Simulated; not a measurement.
Program: an electronic-structure code.

Input file:

```yaml
accuracy: low
crystal:
  lattice:
    - [-6.709382, -7.779868, 0.0]
    - [6.709382, -7.779868, 0.0]
    - [-0.573247, 0.0, 9.682868]
  atoms:
    - { symbol: Na, position: [0.86028653, 0.58659191, 0.49124432] }
    - { symbol: Na, position: [0.32134143, 0.6037768, 0.4921543] }
    - { symbol: Sb, position: [0.94479341, 0.72512043, 1.07110851] }
    - { symbol: Sb, position: [0.0361249, 0.19467312, -0.02994205] }
    - { symbol: P, position: [0.74049665, 0.45257662, 0.81795224] }
    - { symbol: P, position: [0.05789307, 0.89317639, 0.69821497] }
    - { symbol: P, position: [0.13839886, 0.32746133, 0.30159617] }
    - { symbol: P, position: [0.19529012, 0.4934282, 0.1810401] }
    - { symbol: S, position: [0.69188574, 0.40168522, 0.01288238] }
    - { symbol: S, position: [0.41272913, 0.46433723, 0.76901896] }
    - { symbol: S, position: [0.61911885, 0.42448344, 0.49079298] }
    - { symbol: S, position: [0.23304125, 0.32602964, 0.45945198] }
    - { symbol: S, position: [0.08044673, 0.68879325, 0.69848357] }
    - { symbol: S, position: [0.72342907, 0.64771508, 0.20339467] }
    - { symbol: S, position: [0.7143432, 0.66430215, 0.80269318] }
    - { symbol: S, position: [0.90885629, 0.38008774, 0.69481133] }
    - { symbol: S, position: [0.38944884, 0.50791425, 0.18214607] }
    - { symbol: S, position: [0.09768065, 0.66462129, 0.28815899] }
    - { symbol: S, position: [0.12597028, 0.47964592, 0.96617477] }
    - { symbol: S, position: [0.93039297, 0.31324933, 0.29989523] }
    - { symbol: Na, position: [0.39172501, 0.05387763, 0.493318] }
    - { symbol: Na, position: [0.81922565, 0.1326076, 0.46614464] }
    - { symbol: Sb, position: [0.48745406, 0.31415539, 0.95138438] }
    - { symbol: Sb, position: [0.51546693, 0.72660613, 0.0115117] }
    - { symbol: P, position: [0.24394283, 0.92160736, 0.82727887] }
    - { symbol: P, position: [0.5909344, 0.36721812, 0.67153361] }
    - { symbol: P, position: [0.6049713, 0.80359351, 0.33950884] }
    - { symbol: P, position: [0.65346868, 0.97358302, 0.21556052] }
    - { symbol: S, position: [0.25052336, 0.85912028, 0.03062044] }
    - { symbol: S, position: [0.93779488, 0.98023713, 0.87016713] }
    - { symbol: S, position: [0.06227554, 1.00491604, 0.52481849] }
    - { symbol: S, position: [0.69576164, 0.80917268, 0.51982717] }
    - { symbol: S, position: [0.59175533, 0.16015639, 0.69675639] }
    - { symbol: S, position: [0.22443068, 0.20655863, 0.14379438] }
    - { symbol: S, position: [0.24347869, 0.1297164, 0.79896686] }
    - { symbol: S, position: [0.40410266, 0.87376442, 0.7174751] }
    - { symbol: S, position: [0.85310035, 0.9769497, 0.18902028] }
    - { symbol: S, position: [0.57360816, 0.15038323, 0.27600986] }
    - { symbol: S, position: [0.59905333, 0.92687107, 1.00511102] }
    - { symbol: S, position: [0.40283237, 0.81805303, 0.33417287] }
basis:
  ecutwfc: 420.0
kpoints:
  mp_grid: { grid: [1, 1, 1] }
hamiltonian:
  xc: pbe
scf:
  occupations: { method: fermi_dirac, width: 0.05 }
  lower_state_search: "off"
  max_iter: 59
md:
  timestep: -0.5
  n_steps: 25
  ensemble: nvt_nose_hoover
  temperature: 1560.0
  initial_velocities: maxwell_boltzmann
  seed: 301795
  nose_hoover: { tau: 3.0, chain_length: 1 }
```

Command:

```bash
$ dft run input.yaml --threads 2 --pin off --max-ram 5120MiB --backend cpu --events-out ev --progress --plain --runs-dir out
```

Q: Does this input run?

A: The input was rejected before any iteration.

```
Error: invalid value for `md.timestep`: must be finite and > 0; got -0.5 fs
```

Cost: the PBE dynamics run behind this (40 atoms in its input) lasted 0.03 s of wall time on 2 threads of Intel Xeon Platinum 8488C (Sapphire Rapids). The host was shared, so the time is rough. The program was a development build.
